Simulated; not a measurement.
# RbScS2: stress in a strained cell, part 2 of 2

RbScS2 is deformed so: equal xx and yy strain of +1 %. What stress and forces result, by LAPW, PAW and all-electron datasets made for the crystal?

DFT PBEsol; a database cell (COD). «Crystal datasets» are all-electron PAW datasets made for this crystal.

### Step 5. Datasets made for this crystal

input.yaml

```yaml
crystal:
  lattice:
    - [1.9340993483, 1.1166527793, 7.552]
    - [-1.9340993483, 1.1166527793, 7.552]
    - [0.0, -2.2333055587, 7.552]
  atoms:
    - { symbol: Rb, position: [0.0, 0.0, 0.0] }
    - { symbol: Sc, position: [0.5, 0.5, 0.5] }
    - { symbol: S, position: [0.22811, 0.22811, 0.22811] }
    - { symbol: S, position: [0.77189, 0.77189, 0.77189] }
kpoints:
  mp_grid: { grid: [9, 9, 9] }
scf:
  occupations: { method: fermi_dirac, width: 0.01 }
hamiltonian:
  xc: pbesol
  pseudopotentials: { kind: all_electron, datasets: crystal }
output:
  forces: true
  stress: true
  eigenvalues: true
  efg: { contact_densities: true }
```

Run with:

```
> dft run input.yaml --threads 1 --pin off --max-ram 4096MiB --backend cpu --events-out ev --progress --plain --runs-dir out
```

Log:

```text
basis.fft_grid_basis auto: the FFT boxes are laid along the combinations [[1, 0, -1], [0, 1, -1], [0, 0, 1]] of the cell's own vectors, 3.868, 3.868 and 7.875 Å long. The dense box has 20×20×40 points. Along the cell's own vectors, as sized, it would have 40×40×40, 4.00 times as many. Of the 12 symmetry operations that the crystal satisfies within crystal.symmetry.tolerance (time reversal apart; of a slab, those that keep its plane) the dense box along the cell's own vectors carries 12, and the one as laid loses 8 of those. basis.fft_grid_basis: typed keeps the cell's own vectors: state it where this run's energies or levels are differenced outside the engine with another run's, or held beside a run that keeps those vectors.
hamiltonian.pseudopotentials.datasets: crystal makes datasets for this crystal and solves the spheres of its atoms anew in each pass: cutoff 240.0 eV, the density's 960.0 eV; for an error of 0.50 meV an atom under PBE, 2.0 meV for the cell; an energy difference from a run of another recipe may be off by several times the error for the cell, under r2SCAN by more, where some 0.1 meV an atom stays at smaller errors; S in spheres of 1.259 Å, 6 of its electrons in bands; Sc in spheres of 1.371 Å, 11 of its electrons in bands; Rb in spheres of 1.376 Å, 9 of its electrons in bands
Rb: output.efg is read without spin–orbit coupling, which moves field gradients at and beside such atoms by some per cent and up to a factor of two; PAW files take it under magnetization.noncollinear and magnetization.spin_orbit
Engine: dft
Pseudopotentials: kind: all_electron
Pseudopotential: Rb, paw, valence charge 9, recommended cutoff 240 eV (normal), Koelling and Harmon's equation, gaussian nucleus
Pseudopotential: Sc, paw, valence charge 11, recommended cutoff 240 eV (normal), Koelling and Harmon's equation, gaussian nucleus
Pseudopotential: S, paw, valence charge 6, recommended cutoff 240 eV (normal), Koelling and Harmon's equation, gaussian nucleus
Functional definition: PBEsol
  exchange = pbesol_x
  correlation = pbesol_c
Crystal: 4 atoms, lattice volume = 97.861 Å³
Basis set: ecut = 240 eV, 811 PW (Γ), FFT grids on a1−a3, a2−a3, a3, exchange–correlation on 40×40×80 points (8 copies of the dense FFT grid, shifted against one another)
Bands: 20, of which v1, the nominal top of the filled ones, is band 16 counted from 1 (15 counted from 0)
Symmetry: 12 space group operations
Space group: R-3m (ITA 166), of the structure as read, at distance tolerance 4.6e-5 Å
k-points: 85 of 729
Non-local potential: Rb, projectors of the file, l = 0: 2, l = 1: 2, l = 2: 2
Non-local potential: Sc, projectors of the file, l = 0: 2, l = 1: 2, l = 2: 2
Non-local potential: S, projectors of the file, l = 0: 1, l = 1: 1, l = 2: 2
PAW form: soft (Blöchl's): semilocal exchange-correlation on the pseudo side does not see the compensation charge
PAW one-centre angular grid: Rb, 110 points (default); XC on its mesh's 1897 points in the sphere
PAW one-centre angular grid: Sc, 590 points (default); XC on its mesh's 1957 points in the sphere
PAW one-centre angular grid: S, 110 points (default); XC on its mesh's 1959 points in the sphere
Initial density: superposition of atomic densities (neutral atoms: chi_scale 0, normalization atom)
Initial wavefunctions: pseudopotential atomic-orbital guess
Functional: x = pbesol(κ = 0.804, μ = 0.12345679012345678), c = pbesol(β = 0.046)
iter 1 solved again at ethr=1.27e-2 eV; its pass at ethr=1.00e-1 eV (dr2=4.05e0 eV) is discarded
SCF iter   1: F=—  HF=-123542.623298 eV  |F-HF|=—  |Δ(HF+E_count)|=         —  Δρ=4.36e-2  dr2=3.96e0  ethr=1.27e-2  ⟨swp⟩=3.9  Hψ=8539  notcnv=0
preconditioner: auto → Resta (q_TF=auto, 2.265 Å⁻¹)  ε∞=4.4  [insulator: Δε(μ)=2.991 eV  Ē_g=9.608 eV  σ=0.010 eV  W_gap=1.00  n_scr=22 (ndim 8)  ℏωp=17.6 eV  f_vac=0.000  D(μ)=0.00/eV (n_scr^D=0)  ε∞_Penn≈4.4]
SCF iter   2: F=—  HF=-123541.646776 eV  |F-HF|=—  |Δ(HF+E_count)|=   9.77e-1  Δρ=1.61e-2  dr2=5.98e-1  ethr=1.24e-2  ⟨swp⟩=4.3  Hψ=4541  notcnv=0  defer=10
SCF iter   3: F=—  HF=-123541.516737 eV  |F-HF|=—  |Δ(HF+E_count)|=   1.30e-1  Δρ=7.80e-3  dr2=1.06e-1  ethr=1.87e-3  ⟨swp⟩=3.9  Hψ=4554  notcnv=0  defer=27
SCF iter   4: F=—  HF=-123541.504391 eV  |F-HF|=—  |Δ(HF+E_count)|=   1.23e-2  Δρ=3.02e-3  dr2=1.43e-2  ethr=3.31e-4  ⟨swp⟩=4.6  Hψ=4548  notcnv=0  defer=24
SCF iter   5: F=—  HF=-123541.505472 eV  |F-HF|=—  |Δ(HF+E_count)|=   1.08e-3  Δρ=1.03e-3  dr2=1.79e-3  ethr=4.48e-5  ⟨swp⟩=5.4  Hψ=4870  notcnv=0  defer=36
iter 6 solved again at ethr=3.07e-7 eV; its pass at ethr=5.60e-6 eV (dr2=9.81e-5 eV) is discarded
SCF iter   6: F=—  HF=-123541.505626 eV  |F-HF|=—  |Δ(HF+E_count)|=   1.54e-4  Δρ=2.64e-4  dr2=9.58e-5  ethr=3.07e-7  ⟨swp⟩=2.8  Hψ=8034  notcnv=0  defer=6
SCF iter   7: F=—  HF=-123541.505722 eV  |F-HF|=—  |Δ(HF+E_count)|=   9.60e-5  Δρ=5.24e-5  dr2=5.03e-6  ethr=2.99e-7  ⟨swp⟩=3.2  Hψ=3767  notcnv=0  defer=12
SCF iter   8: F=—  HF=-123541.505728 eV  |F-HF|=—  |Δ(HF+E_count)|=   6.44e-6  Δρ=2.28e-5  dr2=7.35e-7  ethr=1.57e-8  ⟨swp⟩=3.9  Hψ=4528  notcnv=0  defer=5
SCF iter   9: F=—  HF=-123541.505729 eV  |F-HF|=—  |Δ(HF+E_count)|=   2.89e-7  Δρ=7.01e-6  dr2=7.05e-8  ethr=2.30e-9  ⟨swp⟩=4.0  Hψ=4124  notcnv=0  defer=1
SCF iter  10: F=-123541.505748 eV  HF=-123541.505747 eV  |F-HF|=1.05e-7  |Δ(HF+E_count)|=   1.89e-5  Δρ=1.40e-5  dr2=3.31e-8  ethr=2.20e-10  ⟨swp⟩=4.4  Hψ=4659  notcnv=0
SCF 1 converged in 10 iterations: F = -123541.505743 eV  dr2 = 3.31e-8
  Residual-converged pass: ⟨swp⟩=3.7  Hψ=3656  notcnv=0  max |occ|·‖R‖ = 6.7e-6 eV (tolerance 6.7e-6 eV)  dr2=3.31e-8  dr2_onsite=6.56e-8  max |Δocc| = 0.0e0
SCF converged after 10 iterations
Free energy (F): -123541.505743 eV
Harris-Foulkes:  -123541.505743 eV  (|F-HF|=1.05e-7)
Internal energy: -123541.505743 eV  (E = F + TS)
E sigma→0 (E₀):  -123541.505743 eV
Past the cutoff: the bands carry plane waves up to 1.75 times it, of which those up to 1.5 times it add -0.000236 eV an atom, each by itself; the spheres take 0.000087 eV an atom off the energy for waves past 1.75 times it
By the cutoff:   a pressure is off by up to 0.005 GPa (1.2 times the spheres' own share and the shells' term, over an atom's volume, and 0.004 GPa: a bound that held against runs at twice the plane waves)
Past the cutoffs: a stress includes 0.0007 GPa for waves and charges beyond them, in addition to the slope of what the spheres take
In the spheres:  the bands' charges fall short by 6.0e-7 e at most (sound up to 1e-3)
Fermi energy:    7.955389 eV
--- Per-component energies (eV) ---
  The terms above E_closure are by the made datasets' own strengths, without shells solved beside the bands.
--- Forces (eV/Å), atoms counted from 1 ---
  atom   1  Rb    -0.00000000     0.00000000     0.00000000
  atom   2  Sc    -0.00000000     0.00000000     0.00000000
  atom   3  S     -0.00000000     0.00000000    -0.16514779
  atom   4  S      0.00000000    -0.00000000     0.16514779
  max |Σ_I F_I| component: 2.89e-19 eV/Å
--- Stress (GPa, compression-positive) ---
       -2.334694       0.000000      -0.000000
        0.000000      -2.334694      -0.000000
       -0.000000      -0.000000      -1.968079
  P = ⅓ Tr σ = -2.2125 GPa (-22.125 kbar)
--- PAW observables at the nuclei: V_zz in 10²¹ V/m², potentials from the cell's mean, atoms counted from 1 ---
  atom   1  Rb V_zz =    -7.942513   η = 0.0000   by run symmetry: allowed
            electrostatic potential = -5304.200386 V   contact ρ = 361414.155149 e/Å³
  atom   2  Sc V_zz =    +0.667303   η = 0.0000   by run symmetry: allowed
            electrostatic potential = -2364.612120 V   contact ρ = 48472.060104 e/Å³
  atom   3  S  V_zz =    -0.525946   η = 0.0000   by run symmetry: allowed
            electrostatic potential = -1632.051022 V   contact ρ = 19716.431003 e/Å³
  atom   4  S  V_zz =    -0.525946   η = 0.0000   by run symmetry: allowed
            electrostatic potential = -1632.051022 V   contact ρ = 19716.431003 e/Å³
--- Band table (eV; the first three rows and the last of 85) ---
  k-point 0: bands = ["-41.7451", "-20.4573", "-20.3905", "-20.3905", "-19.0708", "-4.7395", "-4.4173", "-2.8896", "-2.8896", "-2.4772", "3.7959", "5.3759", "5.3759", "6.7975", "7.0997", "7.0997", "9.5189", "9.5189"]
  k-point 1: bands = ["-41.7445", "-20.4556", "-20.3991", "-20.3924", "-19.0609", "-4.6791", "-4.3590", "-2.9787", "-2.9126", "-2.5213", "3.9447", "5.1864", "5.4067", "6.4920", "6.8144", "6.9057", "9.5123", "9.7290"]
  k-point 2: bands = ["-41.7430", "-20.4514", "-20.4207", "-20.3972", "-19.0356", "-4.5112", "-4.2332", "-3.1663", "-2.9700", "-2.6325", "4.2607", "4.8071", "5.4834", "5.4936", "6.5227", "6.6957", "9.3737", "10.0950"]
  k-point 84: bands = ["-41.7445", "-20.4558", "-20.3991", "-20.3924", "-19.0607", "-4.9379", "-3.8905", "-2.9458", "-2.9127", "-2.8102", "4.3566", "5.0005", "5.4329", "6.2942", "6.5406", "6.8487", "9.4820", "9.7312"]
```

Wall time 30 s (1 thread of Arm Neoverse V2, shared host); peak memory 0.83 GiB.

In short: pressure -2.21 GPa; gap on the k mesh 1.72 eV (an odd mesh misses the zone boundary); largest force 0.165 eV/Å; Vzz Rb1 -7.94 (η = 0.00), Sc2 0.67 (η = 0.00), S3 -0.53 (η = 0.00) (10²¹ V/m²).

### Step 6. Side by side

Stress (GPa, compression positive):

```
          method     xx     yy     zz    yz    xz    xy
            LAPW  -2.33  -2.33  -1.97  0.00  0.00  0.00
             PAW  -2.34  -2.34  -1.97  0.00  0.00  0.00
crystal datasets  -2.33  -2.33  -1.97  0.00  0.00  0.00
```

Forces (eV/Å):

```
atom  LAPW x  LAPW y  LAPW z  PAW x  PAW y   PAW z  crystal datasets x  crystal datasets y  crystal datasets z
 Rb1   0.000   0.000   0.000  0.000  0.000   0.000               0.000               0.000               0.000
 Sc2   0.000   0.000   0.000  0.000  0.000   0.000               0.000               0.000               0.000
  S3   0.000   0.000  -0.165  0.000  0.000  -0.166               0.000               0.000              -0.165
  S4   0.000   0.000   0.165  0.000  0.000   0.166               0.000               0.000               0.165
```

| method | pressure (GPa) | gap on the k mesh (eV) | largest force (eV/Å) | Vzz Rb1 (10²¹ V/m²) | Vzz Sc2 (10²¹ V/m²) | Vzz S3 (10²¹ V/m²) | SCF cycles, by the record's count |
| --- | --- | --- | --- | --- | --- | --- | --- |
| LAPW | -2.21 | 1.72 | 0.165 | – | – | – | 10 |
| PAW | -2.22 | 1.72 | 0.166 | -8.05 | 0.63 | -0.53 | 6 |
| crystal datasets | -2.21 | 1.72 | 0.165 | -7.94 | 0.67 | -0.53 | 10 |

### Step 7. What came out

This closing draws on all 2 parts.

| quantity | value |
| --- | --- |
| pressure | LAPW -2.21, PAW -2.22, crystal datasets -2.21 GPa |
| largest shear or deviatoric stress (LAPW) | 0.24 GPa |

What this shows: The largest part of the stress beyond the pressure is 0.24 GPa in size, in the zz component; the atoms are carried along and not relaxed. No run of the undeformed cell stands beside it, so pressure and stress hold what the given cell had before the change, as far as its symmetry allows. PAW: stress within 0.01 GPa of LAPW, forces within 1 meV/Å. Crystal datasets: stress within 0.01 GPa of LAPW, forces within 1 meV/Å.
